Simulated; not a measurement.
# NbInO4: one candidate structure, part 3 of 4

Where does NbInO4 go from the start given, structure reported for this formula (P2/c, No. 13)?

DFT PBE, scalar-relativistic, plane waves, PAW. The steps go on from the part before.

## Step 4: The relaxation

File input.yaml:

```yaml
crystal:
  lattice:
    - [4.8949680475, 0.0, 0.0]
    - [0.0, 5.8719338141, 0.0]
    - [-0.093435886, 0.0, 5.1999774759]
  atoms:
    - { symbol: Nb, position: [0.0, 0.1762899085, 0.25] }
    - { symbol: Nb, position: [0.0, 0.8237100915, 0.75] }
    - { symbol: In, position: [0.5, 0.6808839895, 0.25] }
    - { symbol: In, position: [0.5, 0.3191160105, 0.75] }
    - { symbol: O, position: [0.2589379762, 0.6214662516, 0.899636494] }
    - { symbol: O, position: [0.7410620238, 0.6214662516, 0.600363506] }
    - { symbol: O, position: [0.7410620238, 0.3785337484, 0.100363506] }
    - { symbol: O, position: [0.2589379762, 0.3785337484, 0.399636494] }
    - { symbol: O, position: [0.213223949, 0.8965835749, 0.4379791138] }
    - { symbol: O, position: [0.786776051, 0.8965835749, 0.0620208862] }
    - { symbol: O, position: [0.786776051, 0.1034164251, 0.5620208862] }
    - { symbol: O, position: [0.213223949, 0.1034164251, 0.9379791138] }
basis:
  ecutwfc: 420
kpoints:
  mp_grid: { grid: [6, 4, 6] }
hamiltonian:
  xc: pbe
scf:
  occupations: { method: gaussian, width: 0.02 }
output:
  forces: true
  stress: true
  eigenvalues: true
  write_density: true
  write_potential: true
  elf: true
  volumetric_format: npy
relax:
  adjacent_minimum: "off"
  f_tol: 0.01
  max_steps: 80
  cell: { stress_tol: 0.05 }
```

Run with:

```bash
$ dft run input.yaml --threads 1 --pin off --max-ram 2560MiB --backend cpu --events-out ev --progress --plain --runs-dir out
```

What it wrote:

```text
Warning: RAYON_NUM_THREADS=1 ignored (pool sized by the plan → 1); use --threads N
Engine: dft, x86_64-unknown-linux-gnu
Pseudopotentials: kind: paw
Pseudopotential: Nb, paw, valence charge 13, recommended cutoff 420 eV (normal), Nb.paw
Pseudopotential: In, paw, valence charge 13, recommended cutoff 420 eV (normal), In.paw
Pseudopotential: O, paw, valence charge 6, recommended cutoff 420 eV (normal), O.paw
Functional definition: PBE
  parameter kappa = 0.804
  parameter beta = 0.06672455060314922
  exchange = pbe_x(kappa = kappa, mu = beta*pi^2/3)
  correlation = pbe_c(beta = beta)
Crystal: 12 atoms, lattice volume = 149.463 Å³
Basis set: ecut = 420 eV, 2909 PW (Γ), exchange–correlation on 72×80×72 points (8 copies of the dense FFT grid, shifted against one another)
Bands: 62, of which v1, the nominal top of the filled ones, is band 50 counted from 1 (49 counted from 0)
Symmetry: 4 space group operations
Space group: P2/c (ITA 13), of the structure as read, at distance tolerance 5.3e-5 Å
k-points: 60 of 144
Non-local potential: Nb, projectors of the file, l = 0: 3, l = 1: 2, l = 2: 2, l = 3: 1
Non-local potential: In, projectors of the file, l = 0: 2, l = 1: 2, l = 2: 2, l = 3: 2
Non-local potential: O, projectors of the file, l = 0: 2, l = 1: 2, l = 2: 1
PAW form: soft (Blöchl's): semilocal exchange-correlation on the pseudo side does not see the compensation charge
PAW one-centre angular grid: Nb, 590 points (default); XC on 64 Gauss nodes
PAW one-centre angular grid: In, 590 points (default); XC on 64 Gauss nodes
PAW one-centre angular grid: O, 110 points (default); XC on 64 Gauss nodes
Initial density: superposition of atomic densities (neutral atoms: chi_scale 0, normalization atom), corrected by the library's trained network
Initial wavefunctions: pseudopotential atomic-orbital guess
Functional: x = pbe(κ = 0.804, μ = 0.2195149727645171), c = pbe(β = 0.06672455060314922)
SCF iter   1: F=—  HF=-24846.705782 eV  |F-HF|=—  |Δ(HF+E_count)|=         —  Δρ=2.13e-3  dr2=1.94e-3  ethr=1.77e-3  ⟨swp⟩=6.2  Hψ=14575  notcnv=0  defer=15
preconditioner: auto → Resta (q_TF=auto, 2.552 Å⁻¹)  ε∞=5.6  [insulator: Δε(μ)=3.144 eV  Ē_g=12.963 eV  σ=0.020 eV  W_gap=1.00  n_scr=38 (ndim 8)  ℏωp=27.8 eV  f_vac=0.030  D(μ)=0.00/eV (n_scr^D=0)  ε∞_Penn≈5.6]
SCF iter   2: F=—  HF=-24846.709923 eV  |F-HF|=—  |Δ(HF+E_count)|=   4.14e-3  Δρ=1.15e-3  dr2=5.86e-4  ethr=1.94e-6  ⟨swp⟩=2.6  Hψ=7380  notcnv=0  defer=229
SCF iter   3: F=—  HF=-24846.710986 eV  |F-HF|=—  |Δ(HF+E_count)|=   1.06e-3  Δρ=4.58e-4  dr2=2.59e-4  ethr=5.86e-7  ⟨swp⟩=2.0  Hψ=5861  notcnv=0  defer=229
SCF iter   4: F=—  HF=-24846.710969 eV  |F-HF|=—  |Δ(HF+E_count)|=   1.73e-5  Δρ=8.23e-5  dr2=1.10e-5  ethr=2.59e-7  ⟨swp⟩=2.0  Hψ=5454  notcnv=0  defer=229
SCF iter   5: F=—  HF=-24846.710986 eV  |F-HF|=—  |Δ(HF+E_count)|=   1.70e-5  Δρ=2.93e-5  dr2=1.51e-6  ethr=1.10e-8  ⟨swp⟩=2.0  Hψ=4762  notcnv=0  defer=229
SCF iter   6: F=—  HF=-24846.710987 eV  |F-HF|=—  |Δ(HF+E_count)|=   1.18e-6  Δρ=8.98e-6  dr2=1.37e-7  ethr=1.51e-9  ⟨swp⟩=2.0  Hψ=5286  notcnv=0  defer=229
SCF iter   7: F=-24846.710987 eV  HF=-24846.710987 eV  |F-HF|=3.24e-8  |Δ(HF+E_count)|=   1.04e-7  Δρ=6.91e-6  dr2=6.41e-8  ethr=1.00e-10  ⟨swp⟩=13.1  Hψ=25245  notcnv=0
SCF 1 converged in 7 iterations: F = -24846.710987 eV  dr2 = 6.41e-8
relax step   1: F+E_penalty+E_count = -24846.71098720 eV  Δ(F+E_penalty+E_count) = +0.000e0 eV  max|allowed force component| = 1.813e-2 eV/Å  Δτ_max = 0.0000 Å  P = +0.071 GPa  Ω = 149.463 Å³  (7 SCF iters, dr2 threshold 1.00e-7 eV, accepted)
Crystal: 12 atoms, lattice volume = 149.536 Å³
Initial density: handed on by an earlier stage of this run
Initial wavefunctions: those handed on with the density
iter 1 solved again at ethr=3.43e-8 eV; its pass at ethr=3.10e-3 eV (dr2=3.43e-5 eV) is discarded
SCF iter   1: F=—  HF=-24846.710803 eV  |F-HF|=—  |Δ(HF+E_count)|=         —  Δρ=1.78e-4  dr2=3.42e-5  ethr=3.43e-8  ⟨swp⟩=2.0  Hψ=14859  notcnv=0
preconditioner: auto → Resta (q_TF=auto, 2.551 Å⁻¹)  ε∞=5.6  [insulator: Δε(μ)=3.149 eV  Ē_g=12.966 eV  σ=0.020 eV  W_gap=1.00  n_scr=38 (ndim 8)  ℏωp=27.8 eV  f_vac=0.032  D(μ)=0.00/eV (n_scr^D=0)  ε∞_Penn≈5.6]
SCF iter   2: F=—  HF=-24846.710809 eV  |F-HF|=—  |Δ(HF+E_count)|=   6.60e-6  Δρ=8.14e-5  dr2=6.35e-6  ethr=3.42e-8  ⟨swp⟩=2.1  Hψ=5788  notcnv=0
SCF iter   3: F=—  HF=-24846.710808 eV  |F-HF|=—  |Δ(HF+E_count)|=   9.86e-7  Δρ=3.74e-5  dr2=1.80e-6  ethr=6.35e-9  ⟨swp⟩=2.0  Hψ=5727  notcnv=0
SCF iter   4: F=—  HF=-24846.710808 eV  |F-HF|=—  |Δ(HF+E_count)|=   2.15e-7  Δρ=1.07e-5  dr2=1.65e-7  ethr=1.80e-9  ⟨swp⟩=2.0  Hψ=5016  notcnv=0
SCF iter   5: F=-24846.710808 eV  HF=-24846.710808 eV  |F-HF|=1.81e-8  |Δ(HF+E_count)|=   2.62e-8  Δρ=4.45e-6  dr2=2.92e-8  ethr=5.32e-11  ⟨swp⟩=9.1  Hψ=23219  notcnv=0
SCF 2 converged in 5 iterations: F = -24846.710808 eV  dr2 = 2.92e-8
relax step   2: F+E_penalty+E_count = -24846.71080793 eV  Δ(F+E_penalty+E_count) = +1.793e-4 eV  max|allowed force component| = 1.304e-2 eV/Å  Δτ_max = 0.0012 Å  P = -0.008 GPa  Ω = 149.536 Å³  energy of the carried Pulay correction = -3.153e-4 eV  (5 SCF iters, dr2 threshold 5.32e-8 eV, accepted)
Crystal: 12 atoms, lattice volume = 149.531 Å³
iter 1 solved again at ethr=4.11e-8 eV; its pass at ethr=3.10e-3 eV (dr2=4.11e-5 eV) is discarded
SCF iter   1: F=—  HF=-24846.710890 eV  |F-HF|=—  |Δ(HF+E_count)|=         —  Δρ=1.92e-4  dr2=4.40e-5  ethr=4.11e-8  ⟨swp⟩=2.1  Hψ=14866  notcnv=0
preconditioner: auto → Resta (q_TF=auto, 2.551 Å⁻¹)  ε∞=5.6  [insulator: Δε(μ)=3.152 eV  Ē_g=12.967 eV  σ=0.020 eV  W_gap=1.00  n_scr=38 (ndim 8)  ℏωp=27.8 eV  f_vac=0.032  D(μ)=0.00/eV (n_scr^D=0)  ε∞_Penn≈5.6]
SCF iter   2: F=—  HF=-24846.710898 eV  |F-HF|=—  |Δ(HF+E_count)|=   8.33e-6  Δρ=9.30e-5  dr2=8.39e-6  ethr=4.11e-8  ⟨swp⟩=2.3  Hψ=5772  notcnv=0
SCF iter   3: F=—  HF=-24846.710895 eV  |F-HF|=—  |Δ(HF+E_count)|=   3.17e-6  Δρ=4.49e-5  dr2=2.79e-6  ethr=8.39e-9  ⟨swp⟩=2.0  Hψ=5783  notcnv=0
SCF iter   4: F=—  HF=-24846.710895 eV  |F-HF|=—  |Δ(HF+E_count)|=   3.88e-7  Δρ=1.14e-5  dr2=1.65e-7  ethr=2.79e-9  ⟨swp⟩=2.3  Hψ=5365  notcnv=0
SCF iter   5: F=-24846.710895 eV  HF=-24846.710895 eV  |F-HF|=2.83e-9  |Δ(HF+E_count)|=   1.60e-8  Δρ=2.04e-6  dr2=5.05e-9  ethr=1.68e-11  ⟨swp⟩=6.7  Hψ=24045  notcnv=0
SCF 3 converged in 5 iterations: F = -24846.710895 eV  dr2 = 5.05e-9
relax step   3: F+E_penalty+E_count = -24846.71089492 eV  Δ(F+E_penalty+E_count) = -8.699e-5 eV  max|allowed force component| = 2.003e-3 eV/Å  Δτ_max = 0.0013 Å  P = +0.009 GPa  Ω = 149.531 Å³  energy of the carried Pulay correction = -2.920e-4 eV  (5 SCF iters, dr2 threshold 1.68e-8 eV, accepted)
Initial wavefunctions: pseudopotential atomic-orbital guess (no wavefunctions were taken with the density)
iter 1 solved again at ethr=7.60e-8 eV; its pass at ethr=3.10e-3 eV (dr2=7.60e-5 eV) is discarded
SCF iter   1: F=—  HF=-24846.711159 eV  |F-HF|=—  |Δ(HF+E_count)|=         —  Δρ=2.02e-5  dr2=2.43e-8  ethr=7.60e-8  ⟨swp⟩=3.4  Hψ=25031  notcnv=0
preconditioner: auto → Resta (q_TF=auto, 2.551 Å⁻¹)  ε∞=5.6  [insulator: Δε(μ)=3.152 eV  Ē_g=12.966 eV  σ=0.020 eV  W_gap=1.00  n_scr=38 (ndim 8)  ℏωp=27.8 eV  f_vac=0.032  D(μ)=0.00/eV (n_scr^D=0)  ε∞_Penn≈5.6]
SCF iter   2: F=—  HF=-24846.711181 eV  |F-HF|=—  |Δ(HF+E_count)|=   2.23e-5  Δρ=1.04e-5  dr2=8.77e-9  ethr=2.43e-11  ⟨swp⟩=3.0  Hψ=8844  notcnv=0
SCF iter   3: F=—  HF=-24846.711183 eV  |F-HF|=—  |Δ(HF+E_count)|=   1.95e-6  Δρ=3.27e-6  dr2=2.14e-9  ethr=8.77e-12  ⟨swp⟩=2.0  Hψ=5015  notcnv=0
SCF iter   4: F=-24846.711183 eV  HF=-24846.711183 eV  |F-HF|=7.06e-10  |Δ(HF+E_count)|=   1.87e-7  Δρ=4.13e-7  dr2=1.13e-10  ethr=1.00e-12  ⟨swp⟩=5.0  Hψ=19622  notcnv=0
SCF 4 converged in 4 iterations: F = -24846.711183 eV  dr2 = 1.13e-10
relax step   4: F+E_penalty+E_count = -24846.71118312 eV  Δ(F+E_penalty+E_count) = -2.882e-4 eV  max|allowed force component| = 2.014e-3 eV/Å  Δτ_max = 0.0000 Å  P = +0.013 GPa  Ω = 149.531 Å³  stress off target by 3.14e-2 GPa  SCF on the basis re-selected at this cell (its energy is not comparable with the rows above)  (4 SCF iters)
basis re-selected at this cell: Δ(F+E_penalty+E_count) = -2.882e-4 eV, ΔP = +0.004 GPa vs the last step (what re-selecting the basis moved, of the pressure what is left beyond the Pulay correction that the steps carried, after the strain that the cell walked since its last selection, with what the two solves' SCF thresholds leave and, on support functions, any second-order correction that the steps lacked; it is no measure of the basis error at this ecutwfc). This SCF's stress stands 3.14e-2 GPa from its target on what of the cell is left free (relax.cell.stress_tol is 5.00e-2 GPa) and its largest allowed force component is 2.01e-3 eV/Å (relax.f_tol is 1.00e-2 eV/Å): within both
SCF converged after 4 iterations
Free energy (F): -24846.711183 eV
Harris-Foulkes:  -24846.711183 eV  (|F-HF|=7.06e-10)
Internal energy: -24846.711183 eV  (E = F + TS)
E sigma→0 (E₀):  -24846.711183 eV
Fermi energy:    9.970319 eV
--- Per-component energies (eV) ---
  E_band       = -359.115904
  E_kinetic    = 2675.373706
  E_local      = -6638.755834  (includes V_loc(G=0)·N_el)
  E_nonlocal   = 1355.356180
  E_hartree    = 2371.623216
  E_xc         = -1366.856775
  E_vxc        = -1371.623236  (∫ρ·V_xc dr)
  E_paw        = -15730.706545  (= ΣΔE_a)
  E_vpaw       = -1122.732753  (= ΣTr[D̂ρ^β])
  E_aug_tail   = 0.019632  (compensation charges beyond the density's cutoff)
  E_ewald      = -7512.764761
  E_smearing   = -0.000000  (= −TS)
  E_closure    = -0.000000  (closes the sum)
  Σ components = -24846.711183   (vs F -24846.711183, Δ=0.00e0)
--- Forces (eV/Å), atoms counted from 1 ---
  atom   1  Nb     0.00000000    -0.00201396    -0.00000000
  atom   2  Nb    -0.00000000     0.00201396     0.00000000
  atom   3  In     0.00000000     0.00156291    -0.00000000
  atom   4  In    -0.00000000    -0.00156291     0.00000000
  atom   5  O      0.00015115    -0.00029551     0.00042310
  atom   6  O     -0.00015115    -0.00029551    -0.00042310
  atom   7  O     -0.00015115     0.00029551    -0.00042310
  atom   8  O      0.00015115     0.00029551     0.00042310
  atom   9  O      0.00042290     0.00096241    -0.00068831
  atom  10  O     -0.00042290     0.00096241     0.00068831
  atom  11  O     -0.00042290    -0.00096241     0.00068831
  atom  12  O      0.00042290    -0.00096241    -0.00068831
  max |Σ_I F_I| component: 2.17e-19 eV/Å
--- Stress (GPa, compression-positive) ---
        0.024773       0.000000      -0.013258
        0.000000       0.008425      -0.000000
       -0.013258      -0.000000       0.004653
  P = ⅓ Tr σ = 0.0126 GPa (0.126 kbar)
--- Band table (eV; the first three rows and the last of 60) ---
  k-point 0: bands = ["-46.0384", "-46.0162", "-22.3438", "-22.2712", "-22.2309", "-22.1472", "-22.1422", "-22.0980", "-9.0219", "-8.3157", "-8.0237", "-7.9894", "-7.9671", "-7.7719", "-7.5048", "-7.4035", "-3.9121", "-3.8811", "-3.8489", "-3.8197", "-3.7329", "-3.7318", "-3.7266", "-3.6652", "-3.5445", "-3.3746", "3.0952", "3.1223", "3.9103", "4.4495", "4.5610", "4.9869", "4.9991", "5.3727", "5.7536", "5.8966", "5.9929", "6.2394", "6.4516", "6.6373", "6.6425", "6.8350", "6.9557", "7.5836", "7.6320", "7.7941", "7.8334", "7.8572", "8.2419", "8.2919", "11.8800", "12.1698", "12.4741", "12.4858", "12.5928", "13.3446", "13.3597", "14.7560", "16.1231", "16.2573", "16.4444", "16.6186"]
  k-point 1: bands = ["-46.0369", "-46.0177", "-22.3423", "-22.2798", "-22.2270", "-22.1638", "-22.1253", "-22.0959", "-8.9428", "-8.2886", "-8.1543", "-8.0876", "-7.8149", "-7.7090", "-7.5537", "-7.4508", "-3.9202", "-3.8735", "-3.8248", "-3.8215", "-3.7512", "-3.7331", "-3.7168", "-3.6816", "-3.5496", "-3.3799", "3.0617", "3.1146", "4.0326", "4.5286", "4.5987", "4.6043", "5.1863", "5.4198", "5.7393", "6.0043", "6.1197", "6.2099", "6.3500", "6.5667", "6.5959", "6.6568", "7.2922", "7.4017", "7.5084", "7.7790", "7.8698", "8.0450", "8.2383", "8.2593", "11.8654", "11.9382", "12.4103", "12.4267", "13.0585", "13.1328", "13.4217", "14.8187", "15.7229", "16.4053", "16.6830", "16.7439"]
  k-point 2: bands = ["-46.0328", "-46.0217", "-22.3356", "-22.2999", "-22.2162", "-22.1824", "-22.1082", "-22.0936", "-8.7261", "-8.2576", "-8.2494", "-8.2206", "-7.8012", "-7.7141", "-7.5232", "-7.5141", "-3.9171", "-3.8640", "-3.8510", "-3.8010", "-3.7750", "-3.7223", "-3.7129", "-3.7022", "-3.5308", "-3.4075", "2.9856", "3.0496", "4.3435", "4.4661", "4.7437", "4.8624", "5.0415", "5.4913", "5.5175", "5.7179", "5.8171", "6.3436", "6.4149", "6.5148", "6.6262", "6.9887", "7.0873", "7.4073", "7.6586", "7.8835", "7.8940", "8.0355", "8.2036", "8.2066", "11.6441", "11.8899", "12.3854", "12.4353", "12.8281", "13.0825", "13.9907", "14.8012", "15.6301", "16.2369", "16.8502", "16.9827"]
  k-point 59: bands = ["-46.0272", "-46.0272", "-22.3244", "-22.3244", "-22.2024", "-22.2024", "-22.0936", "-22.0936", "-8.3863", "-8.3863", "-8.2860", "-8.2860", "-7.7474", "-7.7474", "-7.5868", "-7.5868", "-3.8929", "-3.8929", "-3.8179", "-3.8179", "-3.7686", "-3.7686", "-3.6982", "-3.6982", "-3.4438", "-3.4438", "2.9995", "2.9995", "4.1104", "4.1104", "4.8615", "4.8615", "5.3486", "5.3486", "5.6925", "5.6925", "6.4364", "6.4364", "6.5305", "6.5305", "7.0141", "7.0141", "7.1434", "7.1434", "7.5062", "7.5062", "7.6365", "7.6365", "8.1317", "8.1317", "12.2491", "12.2491", "12.3944", "12.3944", "12.9719", "12.9719", "13.9595", "13.9595", "16.3730", "16.3730", "16.5450", "16.5450"]
--- Relaxed structure (3 steps of the walk, 3 accepted, 1 SCFs on fresh bases) ---
  F+E_penalty+E_count = -24846.71118312 eV   max|allowed force component| = 2.014e-3 eV/Å   (the final SCF, on the basis selected at the relaxed cell)
  cell:  # Å, volume = 149.5309 Å³
    - [4.895034802807506, 0.0, -0.00040080388802798863]
    - [0.0, 5.875425939127896, 0.0]
    - [-0.09386293853865105, 0.0, 5.199199266826477]
  atoms:
    - { symbol: Nb, position: [0.0, 0.17621152023163475, 0.25] }
    - { symbol: Nb, position: [-3.469446951953614e-18, 0.8237884797683653, 0.7500000000000002] }
    - { symbol: In, position: [0.49999999999999994, 0.6805989673709401, 0.25] }
    - { symbol: In, position: [0.5, 0.31940103262906006, 0.7500000000000002] }
    - { symbol: O, position: [0.2589448818178895, 0.6216038028181115, 0.9000866815677315] }
    - { symbol: O, position: [0.7410551181821105, 0.6216038028181115, 0.5999133184322687] }
    - { symbol: O, position: [0.7410551181821103, 0.3783961971818887, 0.09991331843226858] }
    - { symbol: O, position: [0.2589448818178895, 0.3783961971818887, 0.4000866815677315] }
    - { symbol: O, position: [0.21313374270378793, 0.8966042416570903, 0.4381801124057994] }
    - { symbol: O, position: [0.7868662572962121, 0.8966042416570903, 0.06181988759420075] }
    - { symbol: O, position: [0.7868662572962121, 0.1033957583429098, 0.5618198875942009] }
    - { symbol: O, position: [0.21313374270378793, 0.1033957583429098, 0.9381801124057992] }
```

It took 4.2 min on 1 thread of Intel Xeon at 2.50GHz (Skylake/Cascade Lake), shared host; peak memory 0.71 GiB.

Step by step:

```csv
step,E - E(step 1) (eV/cell),largest force component (eV/Å),pressure (GPa),volume (Å³)
1,0.0000,0.0181,0.07,149.46
2,0.0002,0.0130,-0.01,149.54
3,0.0001,0.0020,0.01,149.53
4,-0.0002,0.0020,0.01,149.53
```

Step 1 is the start. Step 4 repeats the geometry before it on a plane-wave basis chosen anew for that cell, so its energy need not be comparable with the rows above.

|  | before | after | change |
| --- | --- | --- | --- |
| a (Å) | 4.895 | 4.895 | 0.0 % |
| b (Å) | 5.872 | 5.875 | +0.1 % |
| c (Å) | 5.201 | 5.200 | 0.0 % |
| volume (Å³/atom) | 12.46 | 12.46 | 0.0 % |
| shortest distance (Å) | 1.894 | 1.895 | +0.1 % |
| space group (0.01 Å) | P2/c | P2/c | same |

Forces and stress were held to the start's 4 operations: a distortion of lower symmetry was not tested.

Density in a lattice plane of the grid's cell (edges 4.90 and 5.88 Å, at 0.250 of the third edge), which holds Nb and In.

Ten even steps from '0' (0.02 e/Å³) to '9' (11.76 e/Å³):
```
00000000000000000000
00000000000000000000
00000000000000000000
00000000011100000000
00000000245420000000
00000001489841000000
00000001378731000000
00000000134310000000
00000000011100000000
00000000000000000000
00000000000000000000
00000000000000000000
00000000000000000000
11000000000000000001
33210000000000000123
44310000000000000134
44310000000000000134
43200000000000000023
11000000000000000001
00000000000000000000
```
Columns run along the first of these edges and rows up along the second, over one cell in 20 and 20 even steps from the bottom left corner. Atoms in the plane (fractional): Nb at (1.00, 0.18), In at (0.50, 0.68).

ELF in the same plane.

Ten even steps from ' ' (0.00) to '@' (0.78):
```
  ..::==++++==::..      ..::==++++==::..
  ..==******++::..........::==******==..
  ..--++**++--::..::::::..::--++**++--..
    ::--==--..::::::::::::::..--==--::  
    ..........::..      ..::..........  
          ..::::          ::::..        
          ..::::          ::::..        
          ....::::..  ..::::....        
      ..........::::::::::..........    
    ::==++++--::..........::--==++--::  
  ..==**##%%##++--......--++##%%##**==..
  ..==##@@@@@@%%++..  ..++%%@@@@@@##==..
::::::++%%@@@@%%++..  ..++%%@@@@%%++::::
%%##==::++%%%%##==..  ..==##%%%%++--==##
@@@@%%++::==++==::      ::==++==::++%%@@
::**@@##::......          ......::##@@**
--**@@%%::                      ::%%@@**
@@@@@@**..                      ..**@@@@
%%##++::....                  ....::++##
::......::::::..          ..::::::......
```
Columns run along the first of these edges and rows up along the second, over one cell in 20 and 20 even steps from the bottom left corner. Atoms in the plane (fractional): Nb at (1.00, 0.18), In at (0.50, 0.68).

Both are smooth fields of the valence electrons: close to the nuclei they are not physical.

Maxima of ELF outside the ion cores: 0.84 beside O, off the lines to its neighbours, 0.6 Å from O; 0.84 in the shell around O, 0.6 Å from O.

(Part 3 of 4 ends here.)
